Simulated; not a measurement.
# Sb: energies, forces and stress near the listed structure

A set of self-consistent runs on Sb under moves of single atoms, random distortions, further strains and shifts, swapped elements, distortions that keep the symmetry, other functionals, to map its energy surface near the listed cell.

Computed with an electronic-structure code (DFT PBE, scalar-relativistic, plane waves, PAW, unless a step's input says otherwise).

1 further run of the same task is left out (set aside as unsound or not needed).

## (1) The system as given

The structure is trigonal, space group R-3m (No. 166). Conventional cell: a = 4.301 Å, b = 4.301 Å, c = 11.232 Å, α = 90.00°, β = 90.00°, γ = 120.00°. Sb (site symmetry 3m) is surrounded by 3 Sb at 2.90 Å.

Structure file:

```cif
data_structure
_symmetry_space_group_name_H-M 'P 1'
_symmetry_Int_Tables_number 1
_cell_length_a 4.4927
_cell_length_b 4.4927
_cell_length_c 4.4927
_cell_angle_alpha 57.200
_cell_angle_beta 57.200
_cell_angle_gamma 57.200
_cell_volume 59.99
loop_
_atom_site_label
_atom_site_type_symbol
_atom_site_fract_x
_atom_site_fract_y
_atom_site_fract_z
_atom_site_occupancy
Sb1 Sb 0.23364 0.23364 0.23364 1
Sb2 Sb 0.76636 0.76636 0.76636 1
```

The structure comes from the Crystallography Open Database.

## (2) One atom moved

Against the listed cell: atom 2 (Sb) moved by 0.09 Å.

input.yaml reads:

```yaml
crystal:
  lattice:
    - [2.150600332, 1.2416496806, 3.744]
    - [-2.150600332, 1.2416496806, 3.744]
    - [0.0, -2.4832993611, 3.744]
  atoms:
    - { symbol: Sb, position: [0.23364, 0.23364, 0.23364] }
    - { symbol: Sb, position: [0.786954795, 0.7618548268, 0.7460956988] }
basis:
  ecutwfc: 420
kpoints:
  mp_grid: { grid: [12, 12, 12] }
hamiltonian:
  xc: pbe
scf:
  occupations: { method: gaussian, width: 0.1 }
output:
  forces: true
  stress: true
  eigenvalues: true
```

Standard output, shortened:

```text
Warning: RAYON_NUM_THREADS=1 ignored (pool sized by the plan → 1); use --threads N
[...]
Pseudopotentials: kind: paw
Pseudopotential: Sb, paw, valence charge 15, recommended cutoff 420 eV (normal), Sb.paw
Functional definition: PBE
[...]
Crystal: 2 atoms, lattice volume = 59.985 Å³
Basis set: ecut = 420 eV, 1171 PW (Γ), exchange–correlation on 64×64×64 points (8 copies of the dense FFT grid, shifted against one another)
Bands: 19, of which v1, the nominal top of the filled ones, is band 15 counted from 1 (14 counted from 0)
Symmetry: 2 space group operations
Space group: P-1 (ITA 2), of the structure as read, at distance tolerance 3.9e-5 Å
k-points: 868 of 1728
[...]
SCF iter   1: F=—  HF=-12968.941099 eV  |F-HF|=—  |Δ(HF+E_count)|=         —  Δρ=1.75e-3  dr2=2.05e-3  ethr=1.77e-3  ⟨swp⟩=6.0  Hψ=83776  notcnv=0
[...]
SCF iter   6: F=-12968.939593 eV  HF=-12968.939593 eV  |F-HF|=8.44e-9  |Δ(HF+E_count)|=   5.41e-7  Δρ=1.15e-5  dr2=8.25e-8  ethr=3.33e-10  ⟨swp⟩=3.8  Hψ=74140  notcnv=0
[...]
SCF converged after 6 iterations
Free energy (F): -12968.939593 eV
[...]
E sigma→0 (E₀):  -12968.939148 eV
Entropy (-TS):   -0.000890 eV (-0.445 meV/atom)
Fermi energy:    10.158391 eV
[...]
--- Forces (eV/Å), atoms counted from 1 ---
  atom   1  Sb     0.11351187     0.20359014     0.19541100
  atom   2  Sb    -0.11351187    -0.20359014    -0.19541100
[...]
--- Stress (GPa, compression-positive) ---
        2.864710      -0.112674       0.571328
       -0.112674       3.624914       0.893120
        0.571328       0.893120       2.539166
  P = ⅓ Tr σ = 3.0096 GPa (30.096 kbar)
--- Band table (eV; the first three rows and the last of 868) ---
  k-point 0: bands = ["-19.2849", "-19.2599", "-19.1834", "-19.1829", "-19.1592", "-19.0706", "-19.0662", "-19.0617", "-18.9915", "-18.9791", "-2.5756", "5.4161", "8.0799", "8.2918", "8.5197", "12.3275", "12.7133", "13.1250", "15.1778"]
[...]
```

It took 40 s on 1 thread of an x86-64 CPU, shared host; peak memory 1 GiB.

## (3) Substitution of an element, cell strained: Sb → P, first probe

Against the listed cell: P takes all sites of Sb, and lengths are scaled by 0.862 as a first guess of the size; strain xx, yy, zz, yz, xz, xy = -6.7, -6.7, +2.3, +0.0, +0.0, +0.0 %; atoms moved by 0.15 Å root mean square, at most 0.15 Å.

input.yaml reads:

```yaml
crystal:
  lattice:
    - [1.7284807154, 0.9979388064, 3.299543942]
    - [-1.7284807154, 0.9979388064, 3.299543942]
    - [0.0, -1.9958776126, 3.299543942]
  atoms:
    - { symbol: P, position: [0.2469947009, 0.2469947009, 0.2469947009] }
    - { symbol: P, position: [0.7530052991, 0.7530052991, 0.7530052991] }
basis:
  ecutwfc: 420
kpoints:
  mp_grid: { grid: [6, 6, 6] }
hamiltonian:
  xc: pbe
scf:
  occupations: { method: gaussian, width: 0.1 }
output:
  forces: true
  stress: true
  eigenvalues: true
```

Standard output, shortened:

```text
[...]
SCF converged after 6 iterations
Free energy (F): -1510.764466 eV
[...]
E sigma→0 (E₀):  -1510.761958 eV
Entropy (-TS):   -0.005016 eV (-2.508 meV/atom)
Fermi energy:    8.573012 eV
[...]
--- Forces (eV/Å), atoms counted from 1 ---
  atom   1  P     -0.00000000    -0.00000000    -0.96497588
  atom   2  P      0.00000000     0.00000000     0.96497588
[...]
--- Stress (GPa, compression-positive) ---
       -5.569955      -0.000000      -0.000000
       -0.000000      -5.569955      -0.000000
       -0.000000      -0.000000     -21.197764
  P = ⅓ Tr σ = -10.7792 GPa (-107.792 kbar)
--- Band table (eV; the first three rows and the last of 32) ---
  k-point 0: bands = ["-6.2688", "4.8394", "5.1779", "7.5981", "7.5981", "12.6673", "12.6673", "12.9207", "13.8577"]
[...]
```

Run time: 0.78 s. Hardware: 1 thread of an x86-64 CPU, shared host; peak memory 0.35 GiB.

## (4) One element swapped, cell strained: Sb → P

input.yaml, as its differences from that of step 3:

```diff
@@ -11,3 +11,3 @@
 kpoints:
-  mp_grid: { grid: [6, 6, 6] }
+  mp_grid: { grid: [15, 15, 15] }
 hamiltonian:
@@ -20 +20,2 @@
   eigenvalues: true
+  populations: true
```

Standard output, shortened:

```text
Warning: RAYON_NUM_THREADS=1 ignored (pool sized by the plan → 1); use --threads N
[...]
Pseudopotentials: kind: paw
Pseudopotential: P, paw, valence charge 5, recommended cutoff 420 eV (normal), P.paw
Functional definition: PBE
[...]
Crystal: 2 atoms, lattice volume = 34.149 Å³
Basis set: ecut = 420 eV, 683 PW (Γ), exchange–correlation on 54×54×54 points (8 copies of the dense FFT grid, shifted against one another)
Bands: 9, of which v1, the nominal top of the filled ones, is band 5 counted from 1 (4 counted from 0)
Symmetry: 12 space group operations
Space group: R-3m (ITA 166), of the structure as read, at distance tolerance 3.2e-5 Å
k-points: 344 of 3375
[...]
SCF iter   1: F=—  HF=-1510.775973 eV  |F-HF|=—  |Δ(HF+E_count)|=         —  Δρ=1.28e-3  dr2=4.51e-4  ethr=1.77e-3  ⟨swp⟩=6.8  Hψ=26124  notcnv=0
[...]
SCF iter   6: F=-1510.775703 eV  HF=-1510.775703 eV  |F-HF|=2.71e-9  |Δ(HF+E_count)|=   4.19e-9  Δρ=3.54e-6  dr2=4.46e-9  ethr=4.78e-10  ⟨swp⟩=4.8  Hψ=18473  notcnv=0
[...]
SCF converged after 6 iterations
Free energy (F): -1510.775703 eV
[...]
E sigma→0 (E₀):  -1510.773234 eV
Entropy (-TS):   -0.004939 eV (-2.469 meV/atom)
Fermi energy:    8.583009 eV
[...]
--- Forces (eV/Å), atoms counted from 1 ---
  atom   1  P      0.00000000    -0.00000000    -0.68906476
  atom   2  P     -0.00000000     0.00000000     0.68906476
[...]
--- Stress (GPa, compression-positive) ---
       -5.287638      -0.000000      -0.000000
       -0.000000      -5.287638      -0.000000
       -0.000000      -0.000000     -22.575702
  P = ⅓ Tr σ = -11.0503 GPa (-110.503 kbar)
--- Band table (eV; the first three rows and the last of 344) ---
  k-point 0: bands = ["-6.2708", "4.8380", "5.1759", "7.5957", "7.5957", "12.6654", "12.6654", "12.9101", "13.8630"]
[...]
--- Löwdin populations: 2 sites ---
  site symbol       q [e]
     0      P      4.9344
     1      P      4.9344
  spilling = 0.013116 (of n_electrons = 10.000000)
```

Run time: 7.4 s. Hardware: 1 thread of an x86-64 CPU, shared host; peak memory 0.45 GiB.

Site by site:

| atom | Löwdin electrons |
| --- | --- |
| P1 | 4.93 |
| P2 | 4.93 |

## (5) Random moves and strain, cell strained

What differs from the listed cell: strain xx, yy, zz, yz, xz, xy = +2.5, +1.8, +2.1, +3.0, -0.3, +0.8 %; atoms moved by 0.03 Å root mean square, at most 0.03 Å.

input.yaml reads:

```yaml
crystal:
  lattice:
    - [2.2014996908, 1.3932869589, 3.8530537413]
    - [-2.2074890618, 1.3598236177, 3.8675917995]
    - [-0.031974789, -2.4161505765, 3.7485742992]
  atoms:
    - { symbol: Sb, position: [0.239430182, 0.2322693907, 0.2360954273] }
    - { symbol: Sb, position: [0.760569818, 0.7677306093, 0.7639045727] }
basis:
  ecutwfc: 420
kpoints:
  mp_grid: { grid: [10, 10, 10] }
hamiltonian:
  xc: pbe
scf:
  occupations: { method: gaussian, width: 0.1 }
output:
  forces: true
  stress: true
  eigenvalues: true
```

Standard output, shortened:

```text
Warning: RAYON_NUM_THREADS=1 ignored (pool sized by the plan → 1); use --threads N
[...]
Pseudopotentials: kind: paw
Pseudopotential: Sb, paw, valence charge 15, recommended cutoff 420 eV (normal), Sb.paw
Functional definition: PBE
[...]
Crystal: 2 atoms, lattice volume = 63.870 Å³
Basis set: ecut = 420 eV, 1267 PW (Γ), exchange–correlation on 64×64×60 points (8 copies of the dense FFT grid, shifted against one another)
Bands: 19, of which v1, the nominal top of the filled ones, is band 15 counted from 1 (14 counted from 0)
Symmetry: 2 space group operations
Space group: P-1 (ITA 2), of the structure as read, at distance tolerance 4.0e-5 Å
k-points: 504 of 1000
[...]
SCF iter   1: F=—  HF=-12968.938361 eV  |F-HF|=—  |Δ(HF+E_count)|=         —  Δρ=1.74e-3  dr2=1.91e-3  ethr=1.77e-3  ⟨swp⟩=6.0  Hψ=48395  notcnv=0
[...]
SCF iter   7: F=-12968.936833 eV  HF=-12968.936833 eV  |F-HF|=2.38e-9  |Δ(HF+E_count)|=   3.04e-8  Δρ=3.47e-6  dr2=9.92e-9  ethr=3.33e-10  ⟨swp⟩=4.9  Hψ=32927  notcnv=0
[...]
SCF converged after 7 iterations
Free energy (F): -12968.936833 eV
[...]
E sigma→0 (E₀):  -12968.935943 eV
Entropy (-TS):   -0.001778 eV (-0.889 meV/atom)
Fermi energy:    9.162316 eV
[...]
--- Forces (eV/Å), atoms counted from 1 ---
  atom   1  Sb    -0.00055731    -0.19842111    -0.28156617
  atom   2  Sb     0.00055731     0.19842111     0.28156617
[...]
--- Stress (GPa, compression-positive) ---
        0.115377      -0.592464       0.480148
       -0.592464      -1.798729      -2.587338
        0.480148      -2.587338      -0.826688
  P = ⅓ Tr σ = -0.8367 GPa (-8.367 kbar)
--- Band table (eV; the first three rows and the last of 504) ---
  k-point 0: bands = ["-20.1205", "-20.1012", "-20.0424", "-20.0385", "-20.0240", "-19.9582", "-19.9521", "-19.9417", "-19.8978", "-19.8701", "-3.0113", "4.1278", "7.1868", "7.3456", "7.9522", "11.2340", "11.7529", "12.2541", "14.1959"]
[...]
```

It took 23 s on 1 thread of an x86-64 CPU, shared host; peak memory 0.78 GiB.

Sizes of the forces (eV/Å): Sb1 0.34, Sb2 0.34.

## (6) Another functional, on a distorted cell: r2SCAN

What differs from the listed cell: strain xx, yy, zz, yz, xz, xy = +0.4, +0.4, +1.9, +0.0, +0.0, +0.0 %; atoms moved by 0.06 Å root mean square, at most 0.06 Å.

input.yaml reads:

```yaml
crystal:
  lattice:
    - [2.1596758654, 1.2468894423, 3.81595968]
    - [-2.1596758654, 1.2468894423, 3.81595968]
    - [0.0, -2.4937788844, 3.81595968]
  atoms:
    - { symbol: Sb, position: [0.2389818803, 0.2389818803, 0.2389818803] }
    - { symbol: Sb, position: [0.7610181197, 0.7610181197, 0.7610181197] }
basis:
  ecutwfc: 500
kpoints:
  mp_grid: { grid: [12, 12, 12] }
hamiltonian:
  xc: r2scan
scf:
  occupations: { method: gaussian, width: 0.1 }
output:
  forces: true
  stress: true
  eigenvalues: true
```

Standard output, shortened:

```text
Warning: RAYON_NUM_THREADS=1 ignored (pool sized by the plan → 1); use --threads N
[...]
Pseudopotentials: kind: paw
Pseudopotential: Sb, paw, valence charge 15, recommended cutoff 500 eV (meta_gga), Sb.paw
Functional definition: r2SCAN
[...]
Crystal: 2 atoms, lattice volume = 61.655 Å³
Basis set: ecut = 500 eV, 1567 PW (Γ), exchange–correlation on 144×144×144 points (64 copies of the dense FFT grid, shifted against one another)
Bands: 19, of which v1, the nominal top of the filled ones, is band 15 counted from 1 (14 counted from 0)
Symmetry: 12 space group operations
Space group: R-3m (ITA 166), of the structure as read, at distance tolerance 4.0e-5 Å
k-points: 189 of 1728
[...]
SCF iter   1: F=—  HF=-12998.188084 eV  |F-HF|=—  |Δ(HF+E_count)|=         —  Δρ=5.27e-3  dr2=8.16e-3  dr2_τ=1.05e-3  ethr=1.77e-3  ⟨swp⟩=6.1  Hψ=18391  notcnv=0
[...]
SCF iter   7: F=-12998.200159 eV  HF=-12998.200159 eV  |F-HF|=2.26e-9  |Δ(HF+E_count)|=   1.03e-8  Δρ=6.03e-6  dr2=1.98e-8  dr2_τ=6.89e-10  ethr=3.33e-10  ⟨swp⟩=5.9  Hψ=15387  notcnv=0
[...]
SCF converged after 7 iterations
Free energy (F): -12998.200159 eV
[...]
E sigma→0 (E₀):  -12998.199008 eV
Entropy (-TS):   -0.002302 eV (-1.151 meV/atom)
Fermi energy:    9.656730 eV
[...]
--- Forces (eV/Å), atoms counted from 1 ---
  atom   1  Sb    -0.00000000    -0.00000000    -0.57331346
  atom   2  Sb     0.00000000     0.00000000     0.57331346
[...]
--- Stress (GPa, compression-positive) ---
       -0.540759       0.000000      -0.000000
        0.000000      -0.540759      -0.000000
       -0.000000      -0.000000      -1.979508
  P = ⅓ Tr σ = -1.0203 GPa (-10.203 kbar)
--- Band table (eV; the first three rows and the last of 189) ---
  k-point 0: bands = ["-20.5715", "-20.5715", "-20.4854", "-20.4854", "-20.4772", "-20.3848", "-20.3848", "-20.3796", "-20.3079", "-20.3079", "-3.3597", "4.7295", "7.2200", "7.9195", "7.9195", "12.3940", "12.5746", "12.5746", "14.8551"]
[...]
```

It took 21 s on 1 thread of an x86-64 CPU, shared host; peak memory 0.77 GiB.

[end of part 1 of 2]
